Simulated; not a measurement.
# Ti: relaxing cell and atoms

Aim: for Ti, one run (relaxing cell and atoms).

Program: an electronic-structure code. Level of theory: DFT PBE, scalar-relativistic, plane waves, PAW. These are calculated values, not measurements.

**What was measured.**

From “Impact of oxygen ordering on titanium lattice parameters”, 2024, arxiv:2402.07147, for a bulk crystal of Ti at 298 K: lattice constant a 2.9536 ± 0.0001 Å; lattice constant c 4.685 ± 0.0001 Å.

The runs below are set against these values where they give the same quantity.

## Step 1: The system as given

It takes space group P6_3/mmc (No. 194, hexagonal). The conventional cell has a = 2.950 Å, b = 2.950 Å, c = 4.680 Å, α = 90.00°, β = 90.00°, γ = 120.00°. Ti (site symmetry -6m2) is surrounded by 12 Ti at 2.89 to 2.95 Å.

Structure file:

```
Ti
1.0
     2.95000    0.00000    0.00000
    -1.47500    2.55477    0.00000
     0.00000    0.00000    4.68000
Ti
2
Cartesian
  0.0000 1.7032 1.1700
  1.4750 0.8516 3.5100
```

The structure rests on an entry of the Crystallography Open Database; cell or positions may have been set otherwise for this series.

## Step 2: Relaxing cell and atoms: Ti, no spin

Contents of input.yaml:

```yaml
crystal:
  lattice:
    - [2.95, 0.0, 0.0]
    - [-1.475, 2.5547749412, 0.0]
    - [0.0, 0.0, 4.68]
  atoms:
    - { symbol: Ti, position: [0.3333333333, 0.6666666667, 0.25] }
    - { symbol: Ti, position: [0.6666666667, 0.3333333333, 0.75] }
scf:
  occupations: { method: methfessel_paxton, width: 0.1 }
output:
  forces: true
  stress: true
  eigenvalues: true
  write_density: true
  write_potential: true
  elf: true
  volumetric_format: npy
kpoints:
  mp_grid: { grid: [27, 27, 14] }
hamiltonian:
  xc: pbe
relax:
  f_tol: 0.01
  adjacent_minimum: "off"
  cell: { stress_tol: 0.05 }
```

The run is started by

```
> dft run input.yaml --threads 8 --pin off --max-ram 20480MiB --backend cpu --events-out ev --progress --plain --runs-dir out
```

The log of the run:

```text
Warning: RAYON_NUM_THREADS=8 ignored (pool sized by the plan → 8); use --threads N
Engine: dft, aarch64-unknown-linux-gnu
Pseudopotentials: kind: paw
Pseudopotential: Ti, paw, valence charge 12, recommended cutoff 420 eV (normal), Ti.paw
Functional definition: PBE
  parameter kappa = 0.804
  parameter beta = 0.06672455060314922
  exchange = pbe_x(kappa = kappa, mu = beta*pi^2/3)
  correlation = pbe_c(beta = beta)
Crystal: 2 atoms, lattice volume = 35.271 Å³
Basis set: ecut = 420 eV, 687 PW (Γ), exchange–correlation on 40×40×64 points (8 copies of the dense FFT grid, shifted against one another)
Bands: 16, of which v1, the nominal top of the filled ones, is band 12 counted from 1 (11 counted from 0)
Symmetry: 24 space group operations
Space group: P63/mmc (ITA 194), of the structure as read, at distance tolerance 3.3e-5 Å
k-points: 600 of 10206
Non-local potential: Ti, projectors of the file, l = 0: 3, l = 1: 2, l = 2: 3, l = 3: 1
PAW form: soft (Blöchl's): semilocal exchange-correlation on the pseudo side does not see the compensation charge
PAW one-centre angular grid: Ti, 590 points (default); XC on 64 Gauss nodes
Initial density: superposition of atomic densities (neutral atoms: chi_scale 0, normalization atom), corrected by the library's trained network
Initial wavefunctions: pseudopotential atomic-orbital guess
Functional: x = pbe(κ = 0.804, μ = 0.2195149727645171), c = pbe(β = 0.06672455060314922)
SCF iter   1: F=—  HF=-4999.332232 eV  |F-HF|=—  |Δ(HF+E_count)|=         —  Δρ=5.13e-3  dr2=4.49e-3  ethr=1.77e-3  ⟨swp⟩=3.5  Hψ=38573  notcnv=0
preconditioner: auto → none  [metal: Δε(μ)=0.003 eV  Ē_g=2.796 eV  σ=0.100 eV  W_gap=0.03  n_scr=8 (ndim 8)  ℏωp=17.7 eV  f_vac=0.000  D(μ)=1.86/eV (n_scr^D=22)  sad-step TF]
SCF iter   2: F=—  HF=-4999.331202 eV  |F-HF|=—  |Δ(HF+E_count)|=   1.03e-3  S|Δr|=    0.00e0  Δρ=2.57e-3  dr2=1.21e-3  ethr=1.87e-5  ⟨swp⟩=1.0  Hψ=14402  notcnv=0
SCF iter   3: F=—  HF=-4999.331326 eV  |F-HF|=—  |Δ(HF+E_count)|=   1.25e-4  S|Δr|=    0.00e0  Δρ=3.31e-4  dr2=1.55e-5  ethr=5.03e-6  ⟨swp⟩=2.4  Hψ=14029  notcnv=0
SCF iter   4: F=—  HF=-4999.331358 eV  |F-HF|=—  |Δ(HF+E_count)|=   3.16e-5  S|Δr|=    0.00e0  Δρ=9.66e-5  dr2=2.81e-6  ethr=6.47e-8  ⟨swp⟩=2.2  Hψ=16226  notcnv=0
SCF iter   5: F=-4999.331357 eV  HF=-4999.331357 eV  |F-HF|=2.04e-9  |Δ(HF+E_count)|=   8.51e-7  S|Δr|=    0.00e0  Δρ=1.06e-5  dr2=2.36e-8  ethr=4.17e-10  ⟨swp⟩=4.8  Hψ=54687  notcnv=0
SCF 1 converged in 5 iterations: F = -4999.331357 eV  dr2 = 2.36e-8
relax step   1: F+E_penalty+E_count = -4999.33135715 eV  Δ(F+E_penalty+E_count) = +0.000e0 eV  max|allowed force component| = 5.551e-17 eV/Å  Δτ_max = 0.0000 Å  P = -1.541 GPa  Ω = 35.271 Å³  (5 SCF iters, dr2 threshold 1.00e-7 eV, accepted)
Crystal: 2 atoms, lattice volume = 34.171 Å³
Initial density: handed on by an earlier stage of this run
Initial wavefunctions: those handed on with the density
iter 1 solved again at ethr=1.94e-6 eV; its pass at ethr=3.10e-3 eV (dr2=4.65e-4 eV) is discarded
SCF iter   1: F=—  HF=-4999.330175 eV  |F-HF|=—  |Δ(HF+E_count)|=         —  Δρ=1.16e-3  dr2=4.69e-4  ethr=1.94e-6  ⟨swp⟩=2.0  Hψ=64606  notcnv=0
preconditioner: auto → none  [metal: Δε(μ)=0.004 eV  Ē_g=2.870 eV  σ=0.100 eV  W_gap=0.03  n_scr=8 (ndim 8)  ℏωp=18.0 eV  f_vac=0.000  D(μ)=1.86/eV (n_scr^D=22)]
SCF iter   2: F=—  HF=-4999.330105 eV  |F-HF|=—  |Δ(HF+E_count)|=   7.00e-5  S|Δr|=    0.00e0  Δρ=4.08e-4  dr2=2.62e-5  ethr=1.94e-6  ⟨swp⟩=2.6  Hψ=15445  notcnv=0
SCF iter   3: F=—  HF=-4999.330122 eV  |F-HF|=—  |Δ(HF+E_count)|=   1.71e-5  S|Δr|=    0.00e0  Δρ=1.37e-4  dr2=2.91e-6  ethr=1.09e-7  ⟨swp⟩=2.0  Hψ=11106  notcnv=0
SCF iter   4: F=-4999.330127 eV  HF=-4999.330127 eV  |F-HF|=1.00e-8  |Δ(HF+E_count)|=   4.63e-6  S|Δr|=    0.00e0  Δρ=1.33e-5  dr2=4.80e-8  ethr=8.33e-10  ⟨swp⟩=5.2  Hψ=53654  notcnv=0
SCF 2 converged in 4 iterations: F = -4999.330127 eV  dr2 = 4.80e-8
relax step   2: F+E_penalty+E_count = -4999.33012664 eV  Δ(F+E_penalty+E_count) = +1.231e-3 eV  max|allowed force component| = 5.921e-16 eV/Å  Δτ_max = 0.0000 Å  P = +2.019 GPa  Ω = 34.171 Å³  energy of the carried Pulay correction = +9.741e-5 eV  (4 SCF iters, dr2 threshold 2.00e-7 eV, rejected (line search))
Crystal: 2 atoms, lattice volume = 34.802 Å³
iter 1 solved again at ethr=6.07e-7 eV; its pass at ethr=3.10e-3 eV (dr2=1.46e-4 eV) is discarded
SCF iter   1: F=—  HF=-4999.333843 eV  |F-HF|=—  |Δ(HF+E_count)|=         —  Δρ=6.70e-4  dr2=1.62e-4  ethr=6.07e-7  ⟨swp⟩=2.0  Hψ=64221  notcnv=0
preconditioner: auto → none  [metal: Δε(μ)=0.001 eV  Ē_g=2.815 eV  σ=0.100 eV  W_gap=0.01  n_scr=8 (ndim 8)  ℏωp=17.8 eV  f_vac=0.000  D(μ)=1.90/eV (n_scr^D=22)]
SCF iter   2: F=—  HF=-4999.333819 eV  |F-HF|=—  |Δ(HF+E_count)|=   2.40e-5  S|Δr|=    0.00e0  Δρ=2.37e-4  dr2=8.92e-6  ethr=6.07e-7  ⟨swp⟩=2.8  Hψ=16583  notcnv=0
SCF iter   3: F=—  HF=-4999.333833 eV  |F-HF|=—  |Δ(HF+E_count)|=   1.43e-5  S|Δr|=    0.00e0  Δρ=8.02e-5  dr2=1.01e-6  ethr=3.72e-8  ⟨swp⟩=2.0  Hψ=11111  notcnv=0
SCF iter   4: F=—  HF=-4999.333834 eV  |F-HF|=—  |Δ(HF+E_count)|=   1.30e-6  S|Δr|=    0.00e0  Δρ=8.10e-6  dr2=1.77e-8  ethr=4.22e-9  ⟨swp⟩=2.0  Hψ=11742  notcnv=0
SCF iter   5: F=—  HF=-4999.333834 eV  |F-HF|=—  |Δ(HF+E_count)|=  8.18e-10  S|Δr|=    0.00e0  Δρ=1.39e-6  dr2=3.87e-10  ethr=7.39e-11  ⟨swp⟩=2.1  Hψ=12478  notcnv=0
SCF iter   6: F=-4999.333834 eV  HF=-4999.333834 eV  |F-HF|=9.09e-13  |Δ(HF+E_count)|=  1.45e-10  S|Δr|=    0.00e0  Δρ=1.51e-7  dr2=1.89e-12  ethr=1.00e-12  ⟨swp⟩=5.0  Hψ=37843  notcnv=0
SCF 3 converged in 6 iterations: F = -4999.333834 eV  dr2 = 1.89e-12
relax step   3: F+E_penalty+E_count = -4999.33383424 eV  Δ(F+E_penalty+E_count) = -2.477e-3 eV  max|allowed force component| = 2.961e-16 eV/Å  Δτ_max = 0.0000 Å  P = -0.082 GPa  Ω = 34.802 Å³  energy of the carried Pulay correction = +4.134e-5 eV  (6 SCF iters, accepted)
Crystal: 2 atoms, lattice volume = 34.775 Å³
iter 1 solved again at ethr=1.02e-9 eV; its pass at ethr=3.10e-3 eV (dr2=2.44e-7 eV) is discarded
SCF iter   1: F=—  HF=-4999.333842 eV  |F-HF|=—  |Δ(HF+E_count)|=         —  Δρ=3.36e-5  dr2=3.23e-7  ethr=1.02e-9  ⟨swp⟩=2.2  Hψ=63613  notcnv=0
preconditioner: auto → none  [metal: Δε(μ)=0.002 eV  Ē_g=2.821 eV  σ=0.100 eV  W_gap=0.02  n_scr=8 (ndim 8)  ℏωp=17.8 eV  f_vac=0.000  D(μ)=1.90/eV (n_scr^D=22)]
SCF iter   2: F=-4999.333849 eV  HF=-4999.333849 eV  |F-HF|=1.51e-8  |Δ(HF+E_count)|=   7.20e-6  S|Δr|=    0.00e0  Δρ=1.39e-5  dr2=2.56e-8  ethr=2.39e-10  ⟨swp⟩=4.5  Hψ=52807  notcnv=0
SCF 4 converged in 2 iterations: F = -4999.333849 eV  dr2 = 2.56e-8
relax step   4: F+E_penalty+E_count = -4999.33384932 eV  Δ(F+E_penalty+E_count) = -1.508e-5 eV  max|allowed force component| = 3.837e-16 eV/Å  Δτ_max = 0.0000 Å  P = +0.005 GPa  Ω = 34.775 Å³  energy of the carried Pulay correction = +4.378e-5 eV  (2 SCF iters, dr2 threshold 5.74e-8 eV, accepted)
Initial wavefunctions: pseudopotential atomic-orbital guess (no wavefunctions were taken with the density)
iter 1 solved again at ethr=5.49e-10 eV; its pass at ethr=3.10e-3 eV (dr2=1.32e-7 eV) is discarded
SCF iter   1: F=—  HF=-4999.333796 eV  |F-HF|=—  |Δ(HF+E_count)|=         —  Δρ=2.11e-5  dr2=3.98e-8  ethr=5.49e-10  ⟨swp⟩=3.0  Hψ=67329  notcnv=0
SCF iter   2: F=—  HF=-4999.333803 eV  |F-HF|=—  |Δ(HF+E_count)|=   7.24e-6  S|Δr|=    0.00e0  Δρ=9.90e-6  dr2=8.49e-9  ethr=1.66e-10  ⟨swp⟩=2.7  Hψ=14951  notcnv=0
SCF iter   3: F=—  HF=-4999.333803 eV  |F-HF|=—  |Δ(HF+E_count)|=   5.02e-9  S|Δr|=    0.00e0  Δρ=1.63e-6  dr2=7.24e-10  ethr=3.54e-11  ⟨swp⟩=2.4  Hψ=13631  notcnv=0
SCF iter   4: F=—  HF=-4999.333803 eV  |F-HF|=—  |Δ(HF+E_count)|=  5.82e-11  S|Δr|=    0.00e0  Δρ=4.92e-7  dr2=3.84e-11  ethr=3.02e-12  ⟨swp⟩=3.0  Hψ=17082  notcnv=0
SCF iter   5: F=-4999.333803 eV  HF=-4999.333803 eV  |F-HF|=2.73e-12  |Δ(HF+E_count)|=  3.09e-11  S|Δr|=    0.00e0  Δρ=1.37e-7  dr2=2.62e-12  ethr=1.00e-12  ⟨swp⟩=4.2  Hψ=34225  notcnv=0
SCF 5 converged in 5 iterations: F = -4999.333803 eV  dr2 = 2.62e-12
relax step   5: F+E_penalty+E_count = -4999.33380315 eV  Δ(F+E_penalty+E_count) = +4.617e-5 eV  max|allowed force component| = 3.837e-16 eV/Å  Δτ_max = 0.0000 Å  P = +0.007 GPa  Ω = 34.775 Å³  stress off target by 2.03e-2 GPa  SCF on the basis re-selected at this cell (its energy is not comparable with the rows above)  (5 SCF iters)
basis re-selected at this cell: Δ(F+E_penalty+E_count) = +4.617e-5 eV, ΔP = +0.002 GPa vs the last step (what re-selecting the basis moved, of the pressure what is left beyond the Pulay correction that the steps carried, after the strain that the cell walked since its last selection, with what the two solves' SCF thresholds leave and, on support functions, any second-order correction that the steps lacked; it is no measure of the basis error at this ecutwfc). This SCF's stress stands 2.03e-2 GPa from its target on what of the cell is left free (relax.cell.stress_tol is 5.00e-2 GPa) and its largest allowed force component is 3.84e-16 eV/Å (relax.f_tol is 1.00e-2 eV/Å): within both
SCF converged after 5 iterations
Stability not checked: this state was not tested for a lower state beside it, because cold or Methfessel-Paxton smearing, or corrected tetrahedra, fill the levels in a way that the test cannot read (fill_not_monotonic; see scf.lower_state_search)
Free energy (F): -4999.333803 eV
Harris-Foulkes:  -4999.333803 eV  (|F-HF|=2.73e-12)
Internal energy: -4999.334486 eV  (E = F + TS)
E sigma→0 (E₀):  -4999.333974 eV
Entropy (-TS):   0.000683 eV (0.342 meV/atom)
Fermi energy:    13.382070 eV
--- Per-component energies (eV) ---
  E_band       = -315.409762
  E_kinetic    = 544.642330
  E_local      = -1626.735911  (includes V_loc(G=0)·N_el)
  E_nonlocal   = 16.037328
  E_hartree    = 668.076301
  E_xc         = -194.927975
  E_vxc        = -243.863465  (∫ρ·V_xc dr)
  E_paw        = -2095.090539  (= ΣΔE_a)
  E_vpaw       = -341.642893  (= ΣTr[D̂ρ^β])
  E_aug_tail   = 0.000231  (compensation charges beyond the density's cutoff)
  E_ewald      = -2311.336251
  E_smearing   = 0.000683  (= −TS)
  E_closure    = 0.000000  (closes the sum)
  Σ components = -4999.333803   (vs F -4999.333803, Δ=0.00e0)
--- Forces (eV/Å), atoms counted from 1 ---
  atom   1  Ti     0.00000000    -0.00000000     0.00000000
  atom   2  Ti    -0.00000000     0.00000000    -0.00000000
  max |Σ_I F_I| component: 1.85e-17 eV/Å
--- Stress (GPa, compression-positive) ---
        0.020289       0.000000       0.000000
        0.000000       0.020289      -0.000000
        0.000000      -0.000000      -0.020131
  P = ⅓ Tr σ = 0.0068 GPa (0.068 kbar)
--- Band table (eV; the first three rows and the last of 600) ---
  k-point 0: bands = ["-43.4547", "-43.3170", "-20.0614", "-19.4160", "-19.4160", "-19.3518", "-19.3149", "-19.3149", "7.1812", "10.6825", "14.1243", "14.1405", "14.1405", "14.2536", "14.6401", "14.6401"]
  k-point 1: bands = ["-43.4530", "-43.3187", "-20.0529", "-19.4147", "-19.4147", "-19.3611", "-19.3162", "-19.3162", "7.2244", "10.6618", "14.0461", "14.1170", "14.1170", "14.2294", "14.6157", "14.6157"]
  k-point 2: bands = ["-43.4479", "-43.3239", "-20.0276", "-19.4110", "-19.4110", "-19.3884", "-19.3199", "-19.3199", "7.3530", "10.5912", "13.8480", "14.0641", "14.0641", "14.1587", "14.5479", "14.5479"]
  k-point 599: bands = ["-43.3052", "-43.3052", "-19.8724", "-19.8724", "-19.6859", "-19.6859", "-19.4451", "-19.4451", "12.1200", "12.1200", "12.2903", "12.2903", "13.1423", "13.1423", "15.0434", "15.0434"]
--- Relaxed structure (4 steps of the walk, 3 accepted, 1 SCFs on fresh bases) ---
  F+E_penalty+E_count = -4999.33380315 eV   max|allowed force component| = 3.837e-16 eV/Å   (the final SCF, on the basis selected at the relaxed cell)
  cell:  # Å, volume = 34.7748 Å³
    - [2.937971530013568, -5.774766228227861e-35, 4.331074671170896e-35]
    - [-1.468985765006784, 2.5443579805871854, -4.756464327147233e-19]
    - [6.870993037605883e-35, -8.713195316042063e-19, 4.651993562298683]
  atoms:
    - { symbol: Ti, position: [0.33333333333333337, 0.6666666666666667, 0.25000000000000006] }
    - { symbol: Ti, position: [0.6666666666666667, 0.33333333333333337, 0.75] }
```

Wall time 19 s (8 threads of Arm Neoverse V2, shared host); peak memory 0.64 GiB.

Step by step:

| step | energy from step 1 (eV/cell) | largest force component (eV/Å) | pressure (GPa) | volume (Å³) |
| --- | --- | --- | --- | --- |
| 1 | 0.0000 | 0.0000 | -1.54 | 35.27 |
| 2 | 0.0012 | 0.0000 | 2.02 | 34.17 |
| 3 | -0.0025 | 0.0000 | -0.08 | 34.80 |
| 4 | -0.0025 | 0.0000 | 0.00 | 34.77 |
| 5 | -0.0024 | 0.0000 | 0.01 | 34.77 |

Step 1 is the start. Step 5 repeats the geometry before it on a plane-wave basis chosen anew for that cell, so its energy need not be comparable with the rows above. Step 2 was tried and not accepted.

|  | before | after | change |
| --- | --- | --- | --- |
| a (Å) | 2.950 | 2.938 | -0.4 % |
| b (Å) | 2.950 | 2.938 | -0.4 % |
| c (Å) | 4.680 | 4.652 | -0.6 % |
| volume (Å³/atom) | 17.64 | 17.39 | -1.4 % |
| shortest distance (Å) | 2.894 | 2.879 | -0.5 % |
| space group (0.01 Å) | P6_3/mmc | P6_3/mmc | same |

The run keeps the 24 symmetry operations of the start, so it could not have lowered the symmetry.

Density in a lattice plane of the grid's cell (edges 2.94 and 4.65 Å, at 0.333 of the third edge), which holds Ti.

Ten even steps from ' ' (0.18 e/Å³) to '@' (10.08 e/Å³):
```
                                
                  ....::..      
                ::==++++==::..  
              ..==##%%%%##++::  
              ::++%%@@@@@@**--  
              ..==##%%%%##++::  
                ::==++++==::..  
                  ....::..      
                                
                                
                                
                                
                                
                                
                                
                                
                                
                                
                                
                                
```
Columns run along the first of these edges and rows up along the second, over one cell in 16 and 20 even steps from the bottom left corner. Atoms in the plane (fractional): Ti at (0.67, 0.75).

ELF in the same plane.

Values, 12 rows by 8 columns:
```
0.17 0.46 0.37 0.13 0.22 0.46 0.41 0.14
0.12 0.30 0.21 0.21 0.59 0.52 0.57 0.51
0.17 0.23 0.17 0.34 0.57 0.06 0.19 0.64
0.12 0.30 0.21 0.21 0.59 0.52 0.57 0.51
0.17 0.46 0.37 0.13 0.22 0.46 0.41 0.14
0.32 0.38 0.37 0.29 0.22 0.21 0.21 0.24
0.17 0.12 0.13 0.23 0.47 0.62 0.59 0.39
0.12 0.18 0.15 0.14 0.42 0.71 0.65 0.29
0.16 0.32 0.28 0.15 0.38 0.70 0.63 0.24
0.12 0.18 0.15 0.14 0.42 0.71 0.65 0.29
0.17 0.12 0.13 0.23 0.47 0.62 0.59 0.39
0.32 0.38 0.37 0.29 0.22 0.21 0.21 0.24
```
Columns run along the first of these edges and rows up along the second, over one cell in 8 and 12 even steps from the bottom left corner. Atoms in the plane (fractional): Ti at (0.67, 0.75).

Both are smooth fields of the valence electrons: close to the nuclei they are not physical.

Maxima of ELF outside the ion cores: 0.77 between the atoms, 2.1 Å from Ti.

## Step 3: The runs side by side

| step | volume (Å³/atom) | pressure (GPa) | energy (eV) | gap on the mesh (eV) | time |
| --- | --- | --- | --- | --- | --- |
| 2 | 17.39 | 0.0 | -4999.334 | 0.00 | 19 s |

```
            quantity                                                                       value
relaxed cell, step 2  a = 2.938 Å, b = 2.938 Å, c = 4.652 Å, α = 90.00°, β = 90.00°, γ = 120.00°
```

In words: Against the measured lattice constant a of Ti, 2.9536 Å (298 K; “Impact of oxygen ordering on titanium lattice parameters”, 2024, arxiv:2402.07147), the calculated 2.938 Å is off by -0.5 %. 4 values of this kind are on record (2.9536 to 2.9646 Å); this one was drawn at random, colder ones first, those with a stated uncertainty first. Measured lattice constant c of Ti: 4.685 Å (298 K; “Impact of oxygen ordering on titanium lattice parameters”, 2024, arxiv:2402.07147). This calculation gives 4.652 Å (-0.7 %). 4 values of this kind are on record (4.685 to 4.7036 Å); this one was drawn at random, colder ones first, those with a stated uncertainty first. That is the cell relaxed with PBE, without thermal expansion or zero-point motion.
